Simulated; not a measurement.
# C₂H₈FNOSi: single points with varied inputs, part 2 of 2

Gaussian basis; the settings change from run to run. The steps go on from the part before.

## (6) PBE-QIDH/cc-pVDZ

Input file in.yaml:

```yaml
crystal:
  periodic: [false, false, false]
  atoms:
    - {symbol: C, position_ang: [-0.194105, -2.536845, 0.608325]}
    - {symbol: N, position_ang: [-0.601151, -1.184491, 0.297798]}
    - {symbol: Si, position_ang: [0.434026, 0.079071, -0.114057]}
    - {symbol: F, position_ang: [0.931566, 0.073522, -1.639680]}
    - {symbol: O, position_ang: [-0.409463, 1.452558, 0.104028]}
    - {symbol: C, position_ang: [-0.073962, 2.710079, -0.439803]}
    - {symbol: H, position_ang: [-0.705484, -2.912631, 1.499564]}
    - {symbol: H, position_ang: [-0.378666, -3.236239, -0.214742]}
    - {symbol: H, position_ang: [0.877767, -2.558122, 0.819988]}
    - {symbol: H, position_ang: [-1.592506, -1.058497, 0.173327]}
    - {symbol: H, position_ang: [1.684039, -0.017323, 0.670902]}
    - {symbol: H, position_ang: [0.158536, 2.638332, -1.506354]}
    - {symbol: H, position_ang: [-0.929369, 3.374994, -0.310294]}
    - {symbol: H, position_ang: [0.785673, 3.146293, 0.079797]}
basis:
  gaussian: {orbitals: cc-pVDZ}
hamiltonian: {xc: {name: PBE-QIDH}}
```

On the command line:

```console
> dft run in.yaml --threads 2 --pin off --events-out ev --progress --plain --max-ram 32768MiB --backend cpu
```

Log, shortened:

```text
Functional definition: PBE-QIDH
  name "PBE-QIDH"
  cite "Brémond, Sancho-García, Pérez-Jiménez & Adamo, J. Chem. Phys. 141, 031101 (2014) doi:10.1063/1.4890314"
  cite "Perdew, Burke & Ernzerhof, Phys. Rev. Lett. 77, 3865 (1996) doi:10.1103/PhysRevLett.77.3865"
[...]
1179 factors; integrals over basis functions are off by at most 1.2e-3 eV
[...]
mean field -16311.67747759 eV, -599.4430908492 hartree, gradient 5.8e-6 eV, S^2 0.000000; 0 other end points of the search recorded, 0 dependent functions left out
10 core orbitals not correlated: weight in the atoms' cores, before any rotation towards them, 1.000 or more for the frozen orbitals, at most 0.000 for the correlated occupied ones
reference -16311.67749050 eV, -599.4430913238 hartree; 19, 19 occupied and 99, 99 virtual orbitals, 1179 factors
second order -28.14795960 eV of doubles, -0.00000000 eV of singles
Total energy: -16321.06014370 eV, -599.7878974692 hartree
```

Run time: 3.2 s. Hardware: 2 threads of AMD EPYC 7R13, shared host.

## (7) wB97X-V/cc-pVDZ

Options: charge -1, multiplicity 2, density fitting with cc-pVTZ-jkfit.

in.yaml: that of step 6 with these lines changed.

```diff
@@ -18,3 +18,6 @@
 basis:
-  gaussian: {orbitals: cc-pVDZ}
-hamiltonian: {xc: {name: PBE-QIDH}}
+  gaussian: {orbitals: cc-pVDZ, fitting: {mean_field: cc-pVTZ-jkfit}}
+total_charge: -1
+magnetization: {spin_polarized: true, initial_magnetization: 1}
+hamiltonian: {xc: {name: wB97X-V}}
+output: {forces: true}
```

Same command.

Log, shortened:

```text
Functional definition: wB97X-V
  name "wB97X-V"
  cite "Mardirossian & Head-Gordon, Phys. Chem. Chem. Phys. 16, 9904 (2014) doi:10.1039/C3CP54374A"
  cite "Becke, J. Chem. Phys. 107, 8554 (1997) doi:10.1063/1.475007"
  cite "Vydrov & Van Voorhis, J. Chem. Phys. 133, 244103 (2010) doi:10.1063/1.3521275"
[...]
      + integral(e_c_pw_opposite_spin*poly(b97_u_opposite, cos0, cos1)) + vv10(b, c)
756 factors; integrals over basis functions are off by at most 1.6e-1 eV
756 factors; integrals over basis functions are off by at most 3.2e-7 eV
[...]
mean field -16331.37956153 eV, -600.1671290795 hartree, gradient 1.6e-5 eV, S^2 0.751260; 6 other end points of the search recorded, 0 dependent functions left out
[...]
reference -16331.37956118 eV, -600.1671290668 hartree; 30, 29 occupied and 98, 99 virtual orbitals, 756 factors
Total energy: -16331.37956118 eV, -600.1671290668 hartree
[...]
Atom 4 at    -0.409463     1.452558     0.104028 Å, force    -1.607029     2.312821    -0.044785 eV/Å
Atom 5 at    -0.073962     2.710079    -0.439803 Å, force    -0.250396    -0.745237     0.203823 eV/Å
Atom 6 at    -0.705484    -2.912631     1.499564 Å, force    -0.780726    -0.282559     0.788392 eV/Å
Atom 7 at    -0.378666    -3.236239    -0.214742 Å, force    -0.258858    -0.601266    -0.806278 eV/Å
Atom 8 at     0.877767    -2.558122     0.819988 Å, force     0.760448     0.199739    -0.108997 eV/Å
Atom 9 at    -1.592506    -1.058497     0.173327 Å, force    -1.567599    -0.317789     0.067054 eV/Å
Atom 10 at     1.684039    -0.017323     0.670902 Å, force     0.338303     0.716904     0.256447 eV/Å
Atom 11 at     0.158536     2.638332    -1.506354 Å, force     0.129770     0.003382    -0.415426 eV/Å
Atom 12 at    -0.929369     3.374994    -0.310294 Å, force    -0.341271     0.334458     0.028112 eV/Å
Atom 13 at     0.785673     3.146293     0.079797 Å, force     0.464174     0.154312     0.213896 eV/Å
Dipole moment:    -0.051641     1.364005    -0.325584 e Å
```

It took 23 s on 2 threads of AMD EPYC 7R13, shared host.

Largest force 4.447 eV/Å, ⟨S²⟩ 0.751.

## (8) PBE/def2-SVPD

This run has unrestricted orbitals, D3(BJ) with three-body dispersion, high accuracy.

in.yaml: that of step 7 with these lines changed.

```diff
@@ -18,6 +18,5 @@
 basis:
-  gaussian: {orbitals: cc-pVDZ, fitting: {mean_field: cc-pVTZ-jkfit}}
-total_charge: -1
-magnetization: {spin_polarized: true, initial_magnetization: 1}
-hamiltonian: {xc: {name: wB97X-V}}
-output: {forces: true}
+  gaussian: {orbitals: def2-SVPD}
+magnetization: {spin_polarized: true, initial_magnetization: 0}
+hamiltonian: {xc: {name: PBE}, dispersion: d3bjatm}
+accuracy: high
```

The command is unchanged.

Log:

```text
Functional definition: PBE
  name "PBE"
  cite "Perdew, Burke & Ernzerhof, Phys. Rev. Lett. 77, 3865 (1996) doi:10.1103/PhysRevLett.77.3865"
  parent pbe
  parameter kappa = 0.804
  parameter beta = 0.06672455060314922
  exchange = pbe_x(kappa = kappa, mu = beta*pi^2/3)
  correlation = pbe_c(beta = beta)
3930 factors; integrals over basis functions are off by at most 3.9e-9 eV
mean field evaluation 1: about -16302.0572 eV, gradient 6.1e1 eV
mean field evaluation 2: about -16260.7611 eV, gradient 1.1e2 eV
mean field evaluation 4: about -16316.8950 eV, gradient 9.1e0 eV
mean field evaluation 8: about -16317.1834 eV, gradient 1.2e-1 eV
mean field evaluation 16: about -16317.1835 eV, gradient 2.1e-5 eV
mean field -16317.18347427 eV, -599.6454324953 hartree, gradient 6.0e-8 eV, S^2 0.000000; 0 other end points of the search recorded, 0 dependent functions left out
reference -16317.18347913 eV, -599.6454326737 hartree; 29, 29 occupied and 165, 165 virtual orbitals, 3930 factors
Total energy: -16317.45498654 eV, -599.6554103872 hartree
```

Run time: 19 s. Hardware: 2 threads of AMD EPYC 7R13, shared host; peak memory 1.2 GiB.

⟨S²⟩ 0.000.

## (9) BLYP/def2-SVPD

Set apart from the defaults: unrestricted orbitals, a grid of angular degree 23, finite nuclei, D3(BJ) dispersion.

in.yaml: that of step 8 with these lines changed.

```diff
@@ -18,5 +18,5 @@
 basis:
-  gaussian: {orbitals: def2-SVPD}
+  gaussian: {orbitals: def2-SVPD, final_grid: {core_spheres: 8, valence_spheres: 7, degree: 23}, nuclear_model: gaussian}
 magnetization: {spin_polarized: true, initial_magnetization: 0}
-hamiltonian: {xc: {name: PBE}, dispersion: d3bjatm}
-accuracy: high
+hamiltonian: {xc: {name: BLYP}, dispersion: d3bj}
+output: {forces: true}
```

Launched as before.

Log, shortened:

```text
Functional definition: BLYP
  name "BLYP"
  cite "Becke, Phys. Rev. A 38, 3098 (1988) doi:10.1103/PhysRevA.38.3098"
  cite "Lee, Yang & Parr, Phys. Rev. B 37, 785 (1988) doi:10.1103/PhysRevB.37.785"
[...]
1623 factors; their error is unknown
[...]
mean field -16328.30569147 eV, -600.0541664385 hartree, gradient 2.9e-5 eV, S^2 0.000000; 0 other end points of the search recorded, 0 dependent functions left out
[...]
reference -16328.30610842 eV, -600.0541817611 hartree; 29, 29 occupied and 165, 165 virtual orbitals, 1623 factors
Total energy: -16328.87969878 eV, -600.0752608179 hartree
Atom 0 at    -0.194105    -2.536845     0.608325 Å, force     0.044357    -0.174633     0.067444 eV/Å
Atom 1 at    -0.601151    -1.184491     0.297798 Å, force    -0.226030    -0.243105     0.158625 eV/Å
Atom 2 at     0.434026     0.079071    -0.114057 Å, force     0.477639    -0.484786     1.371599 eV/Å
[...]
Atom 4 at    -0.409463     1.452558     0.104028 Å, force    -0.830871     0.566901     0.415124 eV/Å
Atom 5 at    -0.073962     2.710079    -0.439803 Å, force    -0.015856     0.291945    -0.064915 eV/Å
Atom 6 at    -0.705484    -2.912631     1.499564 Å, force    -0.223385    -0.183910     0.380680 eV/Å
Atom 7 at    -0.378666    -3.236239    -0.214742 Å, force    -0.073448    -0.324952    -0.355258 eV/Å
Atom 8 at     0.877767    -2.558122     0.819988 Å, force     0.448431    -0.021317     0.076281 eV/Å
Atom 9 at    -1.592506    -1.058497     0.173327 Å, force    -0.576301     0.107130    -0.065646 eV/Å
Atom 10 at     1.684039    -0.017323     0.670902 Å, force     0.197573    -0.010117     0.103080 eV/Å
Atom 11 at     0.158536     2.638332    -1.506354 Å, force     0.103049    -0.014511    -0.466507 eV/Å
Atom 12 at    -0.929369     3.374994    -0.310294 Å, force    -0.366700     0.312024     0.045245 eV/Å
Atom 13 at     0.785673     3.146293     0.079797 Å, force     0.392471     0.201618     0.222521 eV/Å
Dipole moment:    -0.146621    -0.043021     0.143033 e Å
```

Run time: 3.7 s. Hardware: 2 threads of AMD EPYC 7R13, shared host.

Largest force 1.997 eV/Å, dipole 1.01 D, ⟨S²⟩ 0.000.

## (10) RPBE/6-31G*

Set apart from the defaults: density fitting with cc-pVTZ-jkfit, the search for lower states set to off.

in.yaml: that of step 9 with these lines changed.

```diff
@@ -18,5 +18,5 @@
 basis:
-  gaussian: {orbitals: def2-SVPD, final_grid: {core_spheres: 8, valence_spheres: 7, degree: 23}, nuclear_model: gaussian}
-magnetization: {spin_polarized: true, initial_magnetization: 0}
-hamiltonian: {xc: {name: BLYP}, dispersion: d3bj}
+  gaussian: {orbitals: "6-31G*", fitting: {mean_field: cc-pVTZ-jkfit}}
+hamiltonian: {xc: {name: RPBE}}
+scf: {lower_state_search: off}
 output: {forces: true}
```

Same command.

Log, shortened:

```text
Functional definition: RPBE
  name "RPBE"
  cite "Hammer, Hansen & Nørskov, Phys. Rev. B 59, 7413 (1999) doi:10.1103/PhysRevB.59.7413"
  cite "Perdew, Burke & Ernzerhof, Phys. Rev. Lett. 77, 3865 (1996) doi:10.1103/PhysRevLett.77.3865"
[...]
756 factors; integrals over basis functions are off by at most 1.2e-1 eV
[...]
mean field -16336.99204465 eV, -600.3733840298 hartree, gradient 3.8e-6 eV, S^2 0.000000; 0 other end points of the search recorded, 0 dependent functions left out
[...]
reference -16336.99207757 eV, -600.3733852397 hartree; 29, 29 occupied and 81, 81 virtual orbitals, 756 factors
Total energy: -16336.99207757 eV, -600.3733852397 hartree
Atom 0 at    -0.194105    -2.536845     0.608325 Å, force     0.038792    -0.200552     0.062357 eV/Å
Atom 1 at    -0.601151    -1.184491     0.297798 Å, force    -0.201864    -0.188231     0.252914 eV/Å
[...]
Atom 6 at    -0.705484    -2.912631     1.499564 Å, force    -0.197590    -0.183242     0.348020 eV/Å
Atom 7 at    -0.378666    -3.236239    -0.214742 Å, force    -0.071709    -0.312557    -0.310559 eV/Å
Atom 8 at     0.877767    -2.558122     0.819988 Å, force     0.375510    -0.002413     0.077815 eV/Å
Atom 9 at    -1.592506    -1.058497     0.173327 Å, force    -0.573565     0.080360    -0.086187 eV/Å
Atom 10 at     1.684039    -0.017323     0.670902 Å, force     0.262991    -0.073717     0.257580 eV/Å
Atom 11 at     0.158536     2.638332    -1.506354 Å, force     0.094397     0.035153    -0.407014 eV/Å
Atom 12 at    -0.929369     3.374994    -0.310294 Å, force    -0.322899     0.284432     0.042871 eV/Å
Atom 13 at     0.785673     3.146293     0.079797 Å, force     0.339081     0.204870     0.183763 eV/Å
Dipole moment:    -0.150181    -0.046959     0.092866 e Å
Checks for a lower state left out: stability, starts, cluster_reference, orbital_swaps, neighbouring_geometries, increment
```

It took 1 s on 2 threads of AMD EPYC 7R13, shared host.

Largest force 1.303 eV/Å, dipole 0.88 D.

## (11) All runs side by side

```
              level  charge  multiplicity  geometry  functions  energy (eV)   time
         PBE0/6-31G       0             1    shaken         74   -16318.795  1.9 s
      SPW92/cc-pVTZ       0             1   relaxed        296   -16246.604    7 s
r2SCANh/aug-cc-pVTZ       0             1   relaxed        464   -16337.887   11 s
     BLYP/6-31++G**       0             1   relaxed        166   -16336.680    3 s
   PBE-QIDH/cc-pVDZ       0             1   relaxed        128   -16321.060  3.2 s
    wB97X-V/cc-pVDZ      -1             2   relaxed        128   -16331.380   23 s
      PBE/def2-SVPD       0             1   relaxed        194   -16317.455   19 s
     BLYP/def2-SVPD       0             1   relaxed        194   -16328.880  3.7 s
        RPBE/6-31G*       0             1   relaxed        110   -16336.992    1 s
```

## (12) What came out

This closing draws on all 2 parts.

| quantity | value |
| --- | --- |
| runs | 9 |
| quickest | RPBE/6-31G*, 1 s |
| slowest | wB97X-V/cc-pVDZ, 23 s |
| spread of total energies, same state and geometry | 91.3 eV |
| dipole, same state and geometry | 0.88 to 1.02 D |

In words: wB97X-V/cc-pVDZ took 23 times as long as RPBE/6-31G*. The jobs differ in tasks and options as well as level. The totals spread over 91 eV; they can't be compared across methods or bases. At the PBE0-D4/def2-TZVP geometry and in the same state, runs without warnings or point charges leave forces up to 2.00 eV/Å (BLYP/def2-SVPD), against 15.9 eV/Å where the atoms were moved. At that geometry and state the dipole changes by 17 % between the lowest and highest value.
